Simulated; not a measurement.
# C8H6: a spread of methods and bases, part 2 of 2

Gaussian basis; the settings change from run to run. The steps go on from the part before.

## Step 8: r2SCAN50/def2-TZVPP

This run has atoms shaken by 0.03 Å, density fitting with def2-universal-jkfit, a grid of angular degree 23, D3(BJ) with three-body dispersion.

File in.yaml:

```yaml
crystal:
  periodic: [false, false, false]
  atoms:
    - {symbol: C, position_ang: [1.265029, -0.547508, 3.016723]}
    - {symbol: C, position_ang: [0.849816, -0.343345, 1.954817]}
    - {symbol: C, position_ang: [0.361393, -0.193203, 0.662988]}
    - {symbol: C, position_ang: [0.570145, 1.019142, -0.053142]}
    - {symbol: C, position_ang: [0.000534, 1.264123, -1.304389]}
    - {symbol: C, position_ang: [-0.851531, 0.335633, -1.869150]}
    - {symbol: C, position_ang: [-1.105830, -0.813610, -1.124610]}
    - {symbol: C, position_ang: [-0.528145, -1.110030, 0.112509]}
    - {symbol: H, position_ang: [1.790860, -0.615233, 3.975788]}
    - {symbol: H, position_ang: [1.166989, 1.812717, 0.331744]}
    - {symbol: H, position_ang: [0.230436, 2.205102, -1.840817]}
    - {symbol: H, position_ang: [-1.240003, 0.480015, -2.836183]}
    - {symbol: H, position_ang: [-1.716918, -1.606339, -1.603178]}
    - {symbol: H, position_ang: [-0.833066, -2.005181, 0.610898]}
basis:
  gaussian: {orbitals: def2-TZVPP, fitting: {mean_field: def2-universal-jkfit}, final_grid: {core_spheres: 8, valence_spheres: 7, degree: 23}}
hamiltonian: {xc: {name: r2SCAN50}, dispersion: d3bjatm}
output: {forces: true}
```

The run is started by

```sh
$ dft run in.yaml --threads 2 --pin off --events-out ev --progress --plain --max-ram 32768MiB --backend cuda --devices 0, --max-vram 18GiB
```

Log, cut to the lines that bear on the results:

```text
Functional definition: r2SCAN50
  name "r2SCAN50"
  cite "Bursch, Neugebauer, Ehlert & Grimme, J. Chem. Phys. 156, 134105 (2022) doi:10.1063/5.0086040"
  cite "Furness, Kaplan, Ning, Perdew & Sun, J. Phys. Chem. Lett. 11, 8208 (2020) doi:10.1021/acs.jpclett.0c02405"
  cite "Furness, Kaplan, Ning, Perdew & Sun, J. Phys. Chem. Lett. 11, 9248 (2020) doi:10.1021/acs.jpclett.0c03077"
  parent r2scan
[...]
708 factors; integrals over basis functions are off by at most 9.0e-1 eV
[...]
mean field -8387.61058870 eV, -308.2390038082 hartree, gradient 6.6e-5 eV, S^2 0.000000; 0 other end points of the search recorded, 0 dependent functions left out
[...]
reference -8387.61059770 eV, -308.2390041390 hartree; 27, 27 occupied and 305, 305 virtual orbitals, 708 factors
Total energy: -8387.75242462 eV, -308.2442161821 hartree
[...]
Atom 4 at     0.000534     1.264123    -1.304389 Å, force     0.341019     0.352184     0.329292 eV/Å
Atom 5 at    -0.851531     0.335633    -1.869150 Å, force     0.885163    -0.659701     1.857485 eV/Å
Atom 6 at    -1.105830    -0.813610    -1.124610 Å, force    -0.296173    -1.276725    -0.882487 eV/Å
Atom 7 at    -0.528145    -1.110030     0.112509 Å, force    -0.251472     1.088890    -1.282343 eV/Å
Atom 8 at     1.790860    -0.615233     3.975788 Å, force    -0.946498    -0.079722    -1.243028 eV/Å
Atom 9 at     1.166989     1.812717     0.331744 Å, force     0.372864    -0.062110     0.508760 eV/Å
Atom 10 at     0.230436     2.205102    -1.840817 Å, force    -0.189282    -0.907430     0.648262 eV/Å
Atom 11 at    -1.240003     0.480015    -2.836183 Å, force    -0.505528     0.019691    -0.674084 eV/Å
Atom 12 at    -1.716918    -1.606339    -1.603178 Å, force     0.364779     0.872062     0.638110 eV/Å
Atom 13 at    -0.833066    -2.005181     0.610898 Å, force     0.256663    -0.123952     0.195987 eV/Å
Dipole moment:    -0.026458     0.042804    -0.126858 e Å
```

Wall time 16 s (1 × H100 (card shared with other runs) with 2 threads of AMD EPYC 7R13, shared host); peak host memory 0.82 GiB.

Largest force 5.705 eV/Å, dipole 0.66 D.

## Step 9: BLYP/def2-TZVPP

Options: density fitting with def2-universal-jkfit, a point charge of -1.00 e beside it, D4 dispersion, the search for lower states set to light.

File in.yaml:

```yaml
crystal:
  periodic: [false, false, false]
  atoms:
    - {symbol: C, position_ang: [1.316561, -0.525577, 3.033000]}
    - {symbol: C, position_ang: [0.843168, -0.337320, 1.943741]}
    - {symbol: C, position_ang: [0.282909, -0.114787, 0.654874]}
    - {symbol: C, position_ang: [0.565907, 1.060448, -0.045801]}
    - {symbol: C, position_ang: [0.019065, 1.273020, -1.298834]}
    - {symbol: C, position_ang: [-0.814200, 0.320961, -1.868903]}
    - {symbol: C, position_ang: [-1.099641, -0.848686, -1.178848]}
    - {symbol: C, position_ang: [-0.556837, -1.068906, 0.074619]}
    - {symbol: H, position_ang: [1.735219, -0.691704, 3.997093]}
    - {symbol: H, position_ang: [1.216995, 1.799647, 0.404627]}
    - {symbol: H, position_ang: [0.244716, 2.187995, -1.834218]}
    - {symbol: H, position_ang: [-1.240963, 0.490462, -2.850630]}
    - {symbol: H, position_ang: [-1.749939, -1.595002, -1.620279]}
    - {symbol: H, position_ang: [-0.775758, -1.979748, 0.618361]}
basis:
  gaussian: {orbitals: def2-TZVPP, fitting: {mean_field: def2-universal-jkfit}, point_charges: [{charge: -1.00, position_ang: [5.753, -0.003, -0.538]}]}
hamiltonian: {xc: {name: BLYP}, dispersion: d4}
scf: {lower_state_search: light}
output: {forces: true}
```

Same command.

Log, cut to the lines that bear on the results:

```text
Functional definition: BLYP
  name "BLYP"
  cite "Becke, Phys. Rev. A 38, 3098 (1988) doi:10.1103/PhysRevA.38.3098"
  cite "Lee, Yang & Parr, Phys. Rev. B 37, 785 (1988) doi:10.1103/PhysRevB.37.785"
[...]
708 factors; integrals over basis functions are off by at most 8.9e-1 eV
[...]
mean field -8391.46420092 eV, -308.3806214450 hartree, gradient 1.3e-5 eV, S^2 0.000000; 0 other end points of the search recorded, 0 dependent functions left out
[...]
reference -8391.46462923 eV, -308.3806371853 hartree; 27, 27 occupied and 305, 305 virtual orbitals, 708 factors
Total energy: -8392.32915428 eV, -308.4124078947 hartree
Atom 0 at     1.316561    -0.525577     3.033000 Å, force     0.270416    -0.144478     0.866508 eV/Å
Atom 1 at     0.843168    -0.337320     1.943741 Å, force    -0.318547     0.113887    -0.675375 eV/Å
[...]
Atom 4 at     0.019065     1.273020    -1.298834 Å, force     0.063139     0.360208    -0.170579 eV/Å
Atom 5 at    -0.814200     0.320961    -1.868903 Å, force    -0.186609     0.082415    -0.394597 eV/Å
Atom 6 at    -1.099641    -0.848686    -1.178848 Å, force    -0.265123    -0.298342    -0.151524 eV/Å
Atom 7 at    -0.556837    -1.068906     0.074619 Å, force    -0.149940    -0.368461     0.147652 eV/Å
Atom 8 at     1.735219    -0.691704     3.997093 Å, force     0.087785    -0.008128     0.029028 eV/Å
Atom 9 at     1.216995     1.799647     0.404627 Å, force     0.132741     0.040873     0.013349 eV/Å
Atom 10 at     0.244716     2.187995    -1.834218 Å, force     0.065829     0.112257    -0.078092 eV/Å
Atom 11 at    -1.240963     0.490462    -2.850630 Å, force    -0.053770     0.018514    -0.161468 eV/Å
Atom 12 at    -1.749939    -1.595002    -1.620279 Å, force    -0.094529    -0.125092    -0.078321 eV/Å
Atom 13 at    -0.775758    -1.979748     0.618361 Å, force    -0.013591    -0.133919     0.064336 eV/Å
Dipole moment:     0.181129     0.066493    -0.110619 e Å
```

It took 13 s on 1 × H100 (card shared with other runs) with 2 threads of AMD EPYC 7R13, shared host; peak host memory 0.81 GiB.

Largest force 0.919 eV/Å, dipole 1.07 D.

## Step 10: PBE0-DH/def2-SVP

Options: charge -1, multiplicity 2, atoms shaken by 0.03 Å, a grid of angular degree 11, relativity set to none, high accuracy.

File in.yaml:

```yaml
crystal:
  periodic: [false, false, false]
  atoms:
    - {symbol: C, position_ang: [1.268319, -0.498687, 2.997725]}
    - {symbol: C, position_ang: [0.842131, -0.338035, 1.933798]}
    - {symbol: C, position_ang: [0.298533, -0.145852, 0.677734]}
    - {symbol: C, position_ang: [0.555888, 1.058009, -0.120411]}
    - {symbol: C, position_ang: [0.040376, 1.303073, -1.313763]}
    - {symbol: C, position_ang: [-0.844418, 0.322634, -1.870413]}
    - {symbol: C, position_ang: [-1.087402, -0.856945, -1.179470]}
    - {symbol: C, position_ang: [-0.507828, -1.065953, 0.078825]}
    - {symbol: H, position_ang: [1.743186, -0.708098, 4.010574]}
    - {symbol: H, position_ang: [1.194795, 1.808667, 0.349729]}
    - {symbol: H, position_ang: [0.226223, 2.179890, -1.870188]}
    - {symbol: H, position_ang: [-1.208998, 0.487903, -2.800605]}
    - {symbol: H, position_ang: [-1.718622, -1.604425, -1.651150]}
    - {symbol: H, position_ang: [-0.751020, -1.977263, 0.615973]}
basis:
  gaussian: {orbitals: def2-SVP, final_grid: {core_spheres: 5, valence_spheres: 4, degree: 11}}
total_charge: -1
magnetization: {spin_polarized: true, initial_magnetization: 1}
hamiltonian: {xc: {name: PBE0-DH}, pseudopotentials: {relativity: none}}
accuracy: high
output: {forces: true}
```

The run is started by

```sh
$ dft run in.yaml --threads 2 --pin off --events-out ev --progress --plain --max-ram 32768MiB --backend cpu
```

Log, cut to the lines that bear on the results:

```text
Functional definition: PBE0-DH
  name "PBE0-DH"
  cite "Brémond & Adamo, J. Chem. Phys. 135, 024106 (2011) doi:10.1063/1.3604569"
  cite "Perdew, Burke & Ernzerhof, Phys. Rev. Lett. 77, 3865 (1996) doi:10.1103/PhysRevLett.77.3865"
[...]
3441 factors; integrals over basis functions are off by at most 1.8e-8 eV
[...]
mean field -8369.09904405 eV, -307.5587170896 hartree, gradient 5.1e-8 eV, S^2 0.780651; 2 other end points of the search recorded, 0 dependent functions left out
8 core orbitals not correlated: weight in the atoms' cores, before any rotation towards them, 1.000 or more for the frozen orbitals, at most 0.000 for the correlated occupied ones
reference -8369.09904724 eV, -307.5587172070 hartree; 20, 19 occupied and 114, 115 virtual orbitals, 3441 factors
second order -34.79017434 eV of doubles, -0.00000000 eV of singles
[...]
Atom 4 at     0.040376     1.303073    -1.313763 Å, force    -1.791107    -1.937962    -1.067698 eV/Å
Atom 5 at    -0.844418     0.322634    -1.870413 Å, force     1.464924     0.667546     1.882696 eV/Å
Atom 6 at    -1.087402    -0.856945    -1.179470 Å, force     0.585825    -0.433169     1.343599 eV/Å
Atom 7 at    -0.507828    -1.065953     0.078825 Å, force    -2.627970    -2.276591    -2.242766 eV/Å
Atom 8 at     1.743186    -0.708098     4.010574 Å, force    -0.984181     0.461791    -2.152915 eV/Å
Atom 9 at     1.194795     1.808667     0.349729 Å, force     0.133732     0.066692    -0.017382 eV/Å
Atom 10 at     0.226223     2.179890    -1.870188 Å, force     0.442147     1.296635    -0.526884 eV/Å
Atom 11 at    -1.208998     0.487903    -2.800605 Å, force    -1.433801     0.406907    -3.252830 eV/Å
Atom 12 at    -1.718622    -1.604425    -1.651150 Å, force    -0.142591    -0.297296     0.159356 eV/Å
Atom 13 at    -0.751020    -1.977263     0.615973 Å, force    -0.040902    -0.309876     0.049971 eV/Å
Dipole moment:    -0.030696     0.055975    -0.179939 e Å
```

Wall time 55 s (2 threads of AMD EPYC 7R13, shared host); peak memory 1.2 GiB.

Largest force 11.564 eV/Å, ⟨S²⟩ 0.781.

## Step 11: The runs in one table

| level | charge | multiplicity | geometry | functions | energy (eV) | time |
| --- | --- | --- | --- | --- | --- | --- |
| LC-wPBE/6-31G | 0 | 1 | relaxed | 84 | -8383.387 | 2.7 s |
| wB97X/def2-SVPD | 0 | 1 | relaxed | 208 | -8383.603 | 26 s |
| PBEsol/cc-pVDZ | 0 | 3 | relaxed, point charge | 142 | -8341.754 | 12 s |
| r2SCANh/x2c-TZVPPall | 0 | 1 | relaxed | 332 | -8392.818 | 12 s |
| B2GP-PLYP/def2-TZVPD | 0 | 1 | relaxed, point charge | 350 | -8386.828 | 30 s |
| BLYP/6-31G | 1 | 2 | relaxed, point charge | 84 | -8375.573 | 14 s |
| r2SCAN50/def2-TZVPP | 0 | 1 | shaken | 332 | -8387.752 | 16 s |
| BLYP/def2-TZVPP | 0 | 1 | relaxed, point charge | 332 | -8392.329 | 13 s |
| PBE0-DH/def2-SVP | -1 | 2 | shaken | 142 | -8373.448 | 55 s |

## Step 12: What came out

This closing draws on all 2 parts.

```
                                         quantity                   value
                                             runs                       9
                                         quickest    LC-wPBE/6-31G, 2.7 s
                                          slowest  PBE0-DH/def2-SVP, 55 s
spread of total energies, same state and geometry                  9.4 eV
```

Run time spans a factor of 20, from LC-wPBE/6-31G to PBE0-DH/def2-SVP. The jobs differ in tasks and options as well as level. Total energies at one charge and spin differ by 9 eV between levels, so only differences within one level mean anything.
